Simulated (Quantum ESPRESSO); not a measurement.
MoRh under changes of volume

One of the cells (15.015 Å³/atom); the others are scaled copies at fixed shape and fractional positions:

```xyz
2
Lattice="2.7954 0.0000 0.0000 -1.3977 2.4209 0.0000 0.0000 0.0000 4.4374" Properties=species:S:1:pos:R:3 pbc="T T T"
Rh    0.0000    1.6139    0.0000
Mo    0.0000    0.0000    2.2187
```

The cell comes from a database or a generator and needn't be the stable form of this composition.

- Program: Quantum ESPRESSO 7.5
- Functional: LDA
- Potentials or basis: GBRV 1.5 LDA
- Cutoff: 612 eV
- Density cutoff: 4898 eV
- k mesh: 11 × 11 × 6
- Occupations: fermi-dirac, width 0.05 eV
- Spin: no spin polarisation

| volume (Å³/atom) | energy over the lowest point (meV/atom) | pressure (GPa) |
| --- | --- | --- |
| 14.114 | 0.00 | -1.6 |
| 14.414 | 8.30 | -7.6 |
| 14.715 | 27.28 | -13.0 |
| 15.015 | 55.75 | -17.7 |
| 15.315 | 92.54 | -21.9 |
| 15.616 | 136.76 | -25.6 |
| 15.916 | ? | ? |

Problem. What does the run at 15.916 Å³/atom give?

Solution. Energy over the lowest point 187.50 meV/atom; pressure -28.9 GPa.

Worked out: A Birch-Murnaghan fit of order 3 (a polynomial in V^(-2/3)) to the other rows has its minimum at 14.05 Å³/atom, just outside them, with B0 = V·E''(V) = 311 GPa and B' = 4.9 at fixed shape and positions, which overstates the stiffness. It gives 187.34 meV/atom at 15.916 Å³/atom, against the run's 187.50, and -dE/dV = -28.6 GPa, against -28.9.

Energies are extrapolated to zero smearing.

Timing: 7 timed runs behind this (LDA single point; inputs of 2 atoms) needed 13 to 17 s of wall time each (median 15 s), on 2 MPI ranks of AMD EPYC 7R43 (Zen 3). Launch command: `OMP_NUM_THREADS=1 mpirun -n 2 pw.x -nk 2 -in pw.in > pw.out`. The hosts were shared, so the times are rough.
